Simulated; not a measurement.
**AlGaH (quartet): correlated methods under varied settings at distance Al1–Ga2 = 3.257 Å**

What do other methods and options give for AlGaH (quartet) at this geometry, and how long do they take?

The runs use an electronic-structure code, Gaussian basis; the settings change from run to run.

17 further runs of the same task are left out: 13 that didn't finish, 4 set aside as unsound or not needed.

## (1) The geometry

The geometry derives from a PBE0/def2-TZVP stationary point (not a proven minimum). One bond is set to the value named and the two fragments are kept rigid. No spin-orbit coupling is included. The filled d shell of Ga may be among the frozen orbitals whatever the setting's name suggests; the logs give the count.

3 atoms, charge 0, spin multiplicity 4.

Atoms are counted from 1 here; the program's logs count them from 0.

Bond lengths: Al1–H3 1.582 Å.

## (2) MP2 on ROHF/def2-SVP

in.yaml

```yaml
crystal:
  periodic: [false, false, false]
  atoms:
    - {symbol: Al, position_ang: [0.000000, 0.000000, 0.558367]}
    - {symbol: Ga, position_ang: [0.000000, 0.000000, -2.698633]}
    - {symbol: H, position_ang: [0.000000, 0.000000, 2.140267]}
basis:
  gaussian: {orbitals: def2-SVP}
magnetization: {spin_polarized: false, initial_magnetization: 3}
correlation: {method: mp2, electrons: valence}
accuracy: high
output: {forces: true}
```

Command:

```console
dft run in.yaml --threads 1 --pin off --events-out ev --progress --plain --max-ram 2393MiB
```

The log of the run, cut to the lines that bear on the results:

```text
Functional definition: HF
  name "HF"
  cite "Fock, Z. Phys. 61, 126 (1930) doi:10.1007/BF01340294"
  parent pbe
[...]
893 factors; integrals over basis functions are off by at most 2.6e-8 eV
[...]
mean field -58921.06470124 eV, -2165.3091896384 hartree, gradient 2.4e-8 eV, S^2 3.750000; 19 other end points of the search recorded, 0 dependent functions left out
[...]
14 core orbitals not correlated: weight in the atoms' cores, before any rotation towards them, 1.000 or more for the frozen orbitals, at most 0.000 for the correlated occupied ones
reference -58921.06470124 eV, -2165.3091896384 hartree; 10, 7 occupied and 31, 34 virtual orbitals, 893 factors
second order -5.90172763 eV of doubles, -0.04882020 eV of singles
[...]
Total energy: -58927.01524907 eV, -2165.5278682378 hartree
Atom 0 at     0.000000     0.000000     0.558367 Å, force    -0.000000    -0.000000    -1.013766 eV/Å
Atom 1 at     0.000000     0.000000    -2.698633 Å, force     0.000000     0.000000     1.085930 eV/Å
Atom 2 at     0.000000     0.000000     2.140267 Å, force     0.000000     0.000000    -0.072164 eV/Å
Dipole moment:     0.000000     0.000000    -0.303062 e Å
```

Run time: 11 s. Hardware: 1 thread of Arm Neoverse V2, shared host.

## (3) NEVPT4(SD)(3,7)/6-31G

Edit in.yaml of step 2 so:

```diff
@@ -7,6 +7,5 @@
 basis:
-  gaussian: {orbitals: def2-SVP}
+  gaussian: {orbitals: 6-31G}
 magnetization: {spin_polarized: false, initial_magnetization: 3}
-correlation: {method: mp2, electrons: valence}
-accuracy: high
-output: {forces: true}
+correlation: {method: fic_nevpt4_sd, electrons: outside_noble_gas, active_space: {window: {electrons: 3, orbitals: 7}}}
+scf: {lower_state_search: light}
```

Launched as before.

The log of the run, cut to the lines that bear on the results:

```text
Functional definition: HF
  name "HF"
  cite "Fock, Z. Phys. 61, 126 (1930) doi:10.1007/BF01340294"
  parent pbe
[...]
420 factors; integrals over basis functions are off by at most 3.9e-4 eV
[...]
mean field -58920.45771685 eV, -2165.2868833735 hartree, gradient 9.4e-7 eV, S^2 3.750000; 16 other end points of the search recorded, 0 dependent functions left out
reference -58920.45771685 eV, -2165.2868833735 hartree; 24, 21 occupied and 20, 23 virtual orbitals, 420 factors
state -58920.84342970 eV, -2165.3010580592 hartree
state -58920.84342970 eV, -2165.3010580592 hartree; corrected -58922.45213652 eV, -2165.3601769445 hartree
Total energy: -58922.45213652 eV, -2165.3601769445 hartree
```

Wall time 12 s (1 thread of Arm Neoverse V2, shared host).

From the report: 20 determinants; active occupations 0.99, 0.90, 0.90, 0.10, 0.10, 0.01, 0.00.

## (4) CASCI(5,4)/cc-pVDZ

in.yaml

```yaml
crystal:
  periodic: [false, false, false]
  atoms:
    - {symbol: Al, position_ang: [0.000000, 0.000000, 0.558367]}
    - {symbol: Ga, position_ang: [0.000000, 0.000000, -2.698633]}
    - {symbol: H, position_ang: [0.000000, 0.000000, 2.140267]}
basis:
  gaussian: {orbitals: cc-pVDZ, point_charges: [{charge: -0.50, position_ang: [4.613, -0.785, -0.124]}]}
magnetization: {spin_polarized: false, initial_magnetization: 3}
correlation: {active_space: {window: {electrons: 5, orbitals: 4}, fixed_orbitals: true, states: [{multiplicity: 4, weights: [0.5, 0.5, 0.5, 0.5]}]}}
```

Same command.

The log of the run, cut to the lines that bear on the results:

```text
Functional definition: HF
  name "HF"
  cite "Fock, Z. Phys. 61, 126 (1930) doi:10.1007/BF01340294"
  parent pbe
[...]
935 factors; integrals over basis functions are off by at most 2.7e-7 eV
[...]
mean field -58929.25923002 eV, -2165.6103330168 hartree, gradient 6.6e-8 eV, S^2 3.750000; 16 other end points of the search recorded, 0 dependent functions left out
reference -58929.25923002 eV, -2165.6103330168 hartree; 24, 21 occupied and 26, 29 virtual orbitals, 935 factors
state -58929.25923002 eV, -2165.6103330168 hartree
state -58923.10957274 eV, -2165.3843372799 hartree
state -58922.81013504 eV, -2165.3733331476 hartree
state -58920.23666984 eV, -2165.2787600458 hartree
Total energy: -58923.85390191 eV, -2165.4116908725 hartree
```

Wall time 5 s (1 thread of Arm Neoverse V2, shared host).

From the report: 4 determinants; active occupations (of the averaged states) 1.25, 1.25, 1.25, 1.25.

## (5) BCCD(T)/STO-3G

in.yaml

```yaml
crystal:
  periodic: [false, false, false]
  atoms:
    - {symbol: Al, position_ang: [0.000000, 0.000000, 0.558367]}
    - {symbol: Ga, position_ang: [0.000000, 0.000000, -2.698633]}
    - {symbol: H, position_ang: [0.000000, 0.000000, 2.140267]}
basis:
  gaussian: {orbitals: STO-3G}
magnetization: {spin_polarized: false, initial_magnetization: 3}
hamiltonian: {xc: {name: PBE0}}
correlation: {method: bccd_t, electrons: outside_noble_gas}
```

Same command.

The log of the run, cut to the lines that bear on the results:

```text
Functional definition: PBE0
  name "PBE0"
  cite "Adamo & Barone, J. Chem. Phys. 110, 6158 (1999) doi:10.1063/1.478522"
  cite "Perdew, Burke & Ernzerhof, Phys. Rev. Lett. 77, 3865 (1996) doi:10.1103/PhysRevLett.77.3865"
  parent pbe
[...]
274 factors; integrals over basis functions are off by at most 1.1e-4 eV
[...]
mean field -58283.36159029 eV, -2141.8740325618 hartree, gradient 2.8e-6 eV, S^2 3.750000; 13 other end points of the search recorded, 0 dependent functions left out
[...]
19 core orbitals not correlated, not the lowest: weight in the atoms' cores, before any rotation towards them, 0.001 or more for the frozen orbitals, at most 0.001 for the correlated occupied ones
reference -58245.86624046 eV, -2140.4961038709 hartree; 5, 2 occupied and 4, 7 virtual orbitals, 274 factors
second order -0.81785782 eV of doubles, -0.07811233 eV of singles
cycle   1  -1.14230637 eV  change   -2.5e-1 eV  update   5.7e-2
[...]
cycle  12  -1.29992341 eV  change    2.7e-6 eV  update   7.5e-6
perturbative correction -0.01340291 eV, -0.0004925479 hartree
Total energy: -58247.17956678 eV, -2140.5443677228 hartree
```

It took 18 s on 1 thread of Arm Neoverse V2, shared host.

From the report: correlation -1.3133 eV; largest double amplitude 0.15.

## (6) HF/cc-pVDZ

Edit in.yaml of step 5 so:

```diff
@@ -7,5 +7,5 @@
 basis:
-  gaussian: {orbitals: STO-3G}
+  gaussian: {orbitals: cc-pVDZ}
 magnetization: {spin_polarized: false, initial_magnetization: 3}
-hamiltonian: {xc: {name: PBE0}}
-correlation: {method: bccd_t, electrons: outside_noble_gas}
+hamiltonian: {xc: hf}
+output: {orbitals: {seedname: orbitals}}
```

Same command.

The log of the run:

```text
Functional definition: HF
  name "HF"
  cite "Fock, Z. Phys. 61, 126 (1930) doi:10.1007/BF01340294"
  parent pbe
  exchange = exact_x
  correlation = 0
548 factors; integrals over basis functions are off by at most 1.1e-3 eV
mean field evaluation 1: about -58928.2159 eV, gradient 5.6e0 eV
mean field evaluation 2: about -58928.2185 eV, gradient 5.6e0 eV
mean field evaluation 4: about -58929.0219 eV, gradient 1.8e0 eV
mean field evaluation 8: about -58929.1018 eV, gradient 1.1e-1 eV
mean field evaluation 16: about -58929.1022 eV, gradient 4.4e-5 eV
mean field evaluation 32: about -58928.6088 eV, gradient 1.3e0 eV
mean field evaluation 64: about -58927.8512 eV, gradient 5.9e0 eV
mean field evaluation 96: about -58925.6765 eV, gradient 6.0e0 eV
mean field evaluation 128: about -58929.1022 eV, gradient 1.8e-4 eV
mean field -58929.22408825 eV, -2165.6090415804 hartree, gradient 3.7e-5 eV, S^2 3.750000; 6 other end points of the search recorded, 0 dependent functions left out
reference -58929.22408825 eV, -2165.6090415804 hartree; 24, 21 occupied and 26, 29 virtual orbitals, 548 factors
Total energy: -58929.22408825 eV, -2165.6090415804 hartree
```

Wall time 2 s (1 thread of Arm Neoverse V2, shared host).

## (7) CCSD(T) on UHF/6-31G

in.yaml

```yaml
crystal:
  periodic: [false, false, false]
  atoms:
    - {symbol: Al, position_ang: [0.000000, 0.000000, 0.558367]}
    - {symbol: Ga, position_ang: [0.000000, 0.000000, -2.698633]}
    - {symbol: H, position_ang: [0.000000, 0.000000, 2.140267]}
basis:
  gaussian: {orbitals: 6-31G}
magnetization: {spin_polarized: true, initial_magnetization: 3}
correlation: {method: ccsd_t, electrons: valence}
output: {forces: true}
```

Same command.

The log of the run, cut to the lines that bear on the results:

```text
Functional definition: HF
  name "HF"
  cite "Fock, Z. Phys. 61, 126 (1930) doi:10.1007/BF01340294"
  parent pbe
[...]
420 factors; integrals over basis functions are off by at most 3.9e-4 eV
[...]
mean field -58920.51732585 eV, -2165.2890739641 hartree, gradient 3.4e-6 eV, S^2 3.776305; 22 other end points of the search recorded, 0 dependent functions left out
determinant -58920.51732585 eV, -2165.2890739641 hartree, with singles and doubles -58926.58196692 eV, -2165.5119454125 hartree
determinant -58920.28921466 eV, -2165.2806910323 hartree, with singles and doubles -58926.62407807 eV, -2165.5134929687 hartree
determinant -58920.08526938 eV, -2165.2731961814 hartree, with singles and doubles -58925.83257471 eV, -2165.4844057567 hartree
determinant -58919.54898599 eV, -2165.2534881305 hartree, with singles and doubles -58925.39013281 eV, -2165.4681463167 hartree
[...]
determinant -58920.28921466 eV, -2165.2806910323 hartree, with singles and doubles -58926.62143159 eV, -2165.5133957124 hartree
14 core orbitals not correlated: weight in the atoms' cores, before any rotation towards them, 1.000 or more for the frozen orbitals, at most 0.000 for the correlated occupied ones
reference -58920.28921466 eV, -2165.2806910323 hartree; 10, 7 occupied and 20, 23 virtual orbitals, 420 factors
second order -6.01226956 eV of doubles, -0.00000000 eV of singles
cycle   1  -6.33221668 eV  change    2.6e-7 eV  update   1.3e-6
perturbative correction -0.13236429 eV, -0.0048642978 hartree
[...]
Total energy: -58926.75379562 eV, -2165.5182600007 hartree
Atom 0 at     0.000000     0.000000     0.558367 Å, force     0.000000     0.000000    -1.684214 eV/Å
Atom 1 at     0.000000     0.000000    -2.698633 Å, force    -0.000000    -0.000000     1.045513 eV/Å
Atom 2 at     0.000000     0.000000     2.140267 Å, force    -0.000000    -0.000000     0.638700 eV/Å
Dipole moment:    -0.000000    -0.000000    -0.426277 e Å
```

Run time: 14 s. Hardware: 1 thread of Arm Neoverse V2, shared host.

From the report: ⟨S²⟩ of the determinant 3.770 (pure quartet: 3.75); correlation -6.4646 eV; T1 0.023; largest double amplitude 0.24.

## (8) BCCD(T) on ROHF/6-31G

Edit in.yaml of step 7 so:

```diff
@@ -8,4 +8,5 @@
   gaussian: {orbitals: 6-31G}
-magnetization: {spin_polarized: true, initial_magnetization: 3}
-correlation: {method: ccsd_t, electrons: valence}
+magnetization: {spin_polarized: false, initial_magnetization: 3}
+correlation: {method: bccd_t, electrons: outside_noble_gas}
+accuracy: high
 output: {forces: true}
```

Launched as before.

The log of the run, cut to the lines that bear on the results:

```text
Functional definition: HF
  name "HF"
  cite "Fock, Z. Phys. 61, 126 (1930) doi:10.1007/BF01340294"
  parent pbe
[...]
726 factors; integrals over basis functions are off by at most 6.4e-9 eV
[...]
mean field -58920.45789994 eV, -2165.2868901021 hartree, gradient 6.6e-9 eV, S^2 3.750000; 20 other end points of the search recorded, 0 dependent functions left out
[...]
determinant -58920.45789994 eV, -2165.2868901021 hartree, with singles and doubles -58922.43952155 eV, -2165.3597133531 hartree
determinant -58920.24411815 eV, -2165.2790337663 hartree, with singles and doubles -58922.47641745 eV, -2165.3610692525 hartree
determinant -58920.00801351 eV, -2165.2703570805 hartree, with singles and doubles -58921.68371062 eV, -2165.3319378138 hartree
determinant -58919.49355916 eV, -2165.2514512320 hartree, with singles and doubles -58921.22452749 eV, -2165.3150631448 hartree
[...]
19 core orbitals not correlated: weight in the atoms' cores, before any rotation towards them, 1.000 or more for the frozen orbitals, at most 0.000 for the correlated occupied ones
reference -58920.24411815 eV, -2165.2790337663 hartree; 5, 2 occupied and 20, 23 virtual orbitals, 726 factors
second order -1.44218712 eV of doubles, -0.01519452 eV of singles
cycle   1  -2.23247378 eV  change    2.0e-3 eV  update   2.2e-2
[...]
cycle  29  -2.22284389 eV  change  -1.0e-10 eV  update  7.7e-10
perturbative correction -0.08161139 eV, -0.0029991634 hartree
[...]
Total energy: -58922.54857344 eV, -2165.3637209360 hartree
Atom 0 at     0.000000     0.000000     0.558367 Å, force    -0.000000    -0.000000    -1.692768 eV/Å
Atom 1 at     0.000000     0.000000    -2.698633 Å, force     0.000000    -0.000000     1.053231 eV/Å
Atom 2 at     0.000000     0.000000     2.140267 Å, force     0.000000     0.000000     0.639537 eV/Å
Dipole moment:     0.000000    -0.000000    -0.415011 e Å
```

It took 13 s on 1 thread of Arm Neoverse V2, shared host.

From the report: correlation -2.3045 eV; largest double amplitude 0.23.

## (9) MRCISD+Q(relaxed)(5,5)/6-31G

in.yaml

```yaml
crystal:
  periodic: [false, false, false]
  atoms:
    - {symbol: Al, position_ang: [0.000000, 0.000000, 0.558367]}
    - {symbol: Ga, position_ang: [0.000000, 0.000000, -2.698633]}
    - {symbol: H, position_ang: [0.000000, 0.000000, 2.140267]}
basis:
  gaussian: {orbitals: 6-31G, fitting: {mean_field: def2-universal-jkfit}}
magnetization: {spin_polarized: false, initial_magnetization: 3}
correlation: {method: fic_mrcisd_q_relaxed, electrons: outside_noble_gas, active_space: {window: {electrons: 5, orbitals: 5}, states: [{multiplicity: 4, weights: [1, 1]}]}}
```

Same command.

The log of the run, cut to the lines that bear on the results:

```text
Functional definition: HF
  name "HF"
  cite "Fock, Z. Phys. 61, 126 (1930) doi:10.1007/BF01340294"
  parent pbe
[...]
412 factors; integrals over basis functions are off by at most 9.6e-2 eV
[...]
mean field -58920.45303053 eV, -2165.2867111546 hartree, gradient 1.5e-6 eV, S^2 3.750000; 13 other end points of the search recorded, 0 dependent functions left out
reference -58920.45303053 eV, -2165.2867111546 hartree; 24, 21 occupied and 20, 23 virtual orbitals, 412 factors
state -58920.68491089 eV, -2165.2952326006 hartree
state -58920.18768139 eV, -2165.2769597533 hartree
contracted CI cycle   1: correlation 0.00000000 eV, 0.0000000000 hartree, residual 6.62e0 eV
contracted CI cycle   2: correlation -1.40004591 eV, -0.0514507383 hartree, residual 1.72e0 eV
contracted CI cycle   3: correlation -1.52460199 eV, -0.0560280897 hartree, residual 8.90e-1 eV
[...]
contracted CI cycle   3: correlation -1.42638593 eV, -0.0524187162 hartree, residual 5.45e-1 eV
contracted CI cycle   4: correlation -1.43939679 eV, -0.0528968565 hartree, residual 2.37e-1 eV
contracted CI cycle   5: correlation -1.44177036 eV, -0.0529840834 hartree, residual 8.55e-2 eV
contracted CI cycle   6: correlation -1.44205175 eV, -0.0529944242 hartree, residual 2.93e-2 eV
contracted CI cycle   7: correlation -1.44209006 eV, -0.0529958324 hartree, residual 1.15e-2 eV
contracted CI cycle   8: correlation -1.44209843 eV, -0.0529961398 hartree, residual 6.03e-3 eV
contracted CI cycle   9: correlation -1.44210137 eV, -0.0529962479 hartree, residual 4.26e-3 eV
contracted CI cycle  10: correlation -1.44210246 eV, -0.0529962878 hartree, residual 2.40e-3 eV
contracted CI cycle  11: correlation -1.44210270 eV, -0.0529962967 hartree, residual 9.63e-4 eV
state -58920.18768139 eV, -2165.2769597533 hartree; corrected -58921.73712362 eV, -2165.3339007053 hartree
Total energy: -58922.13736662 eV, -2165.3486093642 hartree
```

It took 3.6 s on 1 thread of Arm Neoverse V2, shared host.

From the report: 8 determinants; active occupations (of the averaged states) 1.96, 1.01, 0.99, 0.52, 0.52.

## (10) CCSDT(Q)/B on UHF/6-31G

in.yaml

```yaml
crystal:
  periodic: [false, false, false]
  atoms:
    - {symbol: Al, position_ang: [0.000000, 0.000000, 0.558367]}
    - {symbol: Ga, position_ang: [0.000000, 0.000000, -2.698633]}
    - {symbol: H, position_ang: [0.000000, 0.000000, 2.140267]}
basis:
  gaussian: {orbitals: 6-31G}
magnetization: {spin_polarized: true, initial_magnetization: 3}
correlation: {method: ccsdt_q_b, electrons: outside_noble_gas}
```

Launched as before.

The log of the run, cut to the lines that bear on the results:

```text
Functional definition: HF
  name "HF"
  cite "Fock, Z. Phys. 61, 126 (1930) doi:10.1007/BF01340294"
  parent pbe
[...]
712 factors; integrals over basis functions are off by at most 1.4e-7 eV
[...]
mean field -58920.51750146 eV, -2165.2890804174 hartree, gradient 2.5e-6 eV, S^2 3.776303; 17 other end points of the search recorded, 0 dependent functions left out
determinant -58920.51750146 eV, -2165.2890804174 hartree, with singles and doubles -58922.44078040 eV, -2165.3597596149 hartree
determinant -58920.28939336 eV, -2165.2806975992 hartree, with singles and doubles -58922.47842189 eV, -2165.3611429142 hartree
determinant -58920.08546723 eV, -2165.2732034525 hartree, with singles and doubles -58921.68392948 eV, -2165.3319458566 hartree
determinant -58919.54913232 eV, -2165.2534935079 hartree, with singles and doubles -58921.23696405 eV, -2165.3155201798 hartree
determinant -58920.51750146 eV, -2165.2890804174 hartree, with singles and doubles -58922.47394076 eV, -2165.3609782356 hartree
determinant -58920.28939336 eV, -2165.2806975992 hartree, with singles and doubles -58922.48044499 eV, -2165.3612172616 hartree
19 core orbitals not correlated: weight in the atoms' cores, before any rotation towards them, 1.000 or more for the frozen orbitals, at most 0.000 for the correlated occupied ones
reference -58920.28939336 eV, -2165.2806975992 hartree; 5, 2 occupied and 20, 23 virtual orbitals, 712 factors
second order -1.42383564 eV of doubles, -0.00000000 eV of singles
cycle   1  -1.86510798 eV  change   -4.4e-1 eV  update   1.0e-1
[...]
cycle  21  -2.30343479 eV  change   -3.6e-7 eV  update   5.3e-7
perturbative correction -0.00705809 eV, -0.0002593801 hartree
Total energy: -58922.59988623 eV, -2165.3656066464 hartree
```

Run time: 16 s. Hardware: 1 thread of Arm Neoverse V2, shared host.

From the report: ⟨S²⟩ of the determinant 3.770 (pure quartet: 3.75); correlation -2.3105 eV; T1 0.039; largest double amplitude 0.27.

## (11) All runs side by side

Where basis and cores are those of an earlier FCI/6-31G run (-58922.6018 eV), and the state is the same kind, the miss against it is given.

| level | correlated | functions | energy (eV) | from FCI (meV) | time |
| --- | --- | --- | --- | --- | --- |
| MP2 on ROHF/def2-SVP | valence | 55 | -58927.0152 |  | 11 s |
| NEVPT4(SD)(3,7)/6-31G | outside noble gas | 44 | -58922.4521 | 149.6 | 12 s |
| CASCI(5,4)/cc-pVDZ (mean of several states, beside a point charge) |  | 50 | -58923.8539 |  | 5 s |
| BCCD(T)/STO-3G (on PBE0 orbitals) | outside noble gas | 28 | -58247.1796 |  | 18 s |
| HF/cc-pVDZ |  | 50 | -58929.2241 |  | 2 s |
| CCSD(T) on UHF/6-31G | valence | 44 | -58926.7538 |  | 14 s |
| BCCD(T) on ROHF/6-31G | outside noble gas | 44 | -58922.5486 | 53.2 | 13 s |
| MRCISD+Q(relaxed)(5,5)/6-31G (mean of several states) | outside noble gas | 44 | -58922.1374 |  | 3.6 s |
| CCSDT(Q)/B on UHF/6-31G | outside noble gas | 44 | -58922.5999 | 1.9 | 16 s |

## (12) Summary of results

| quantity | value |
| --- | --- |
| runs | 9 |
| quickest | HF/cc-pVDZ, 2 s |
| slowest | BCCD(T)/STO-3G (on PBE0 orbitals), 18 s |

**Reading.** Total energies in different bases, with other cores or another treatment of relativity can't be set against each other. BCCD(T)/STO-3G (on PBE0 orbitals) took 9 times as long as HF/cc-pVDZ; the jobs differ in more than the method. Among the correlated runs with a miss given, it spans +2 to +150 meV.
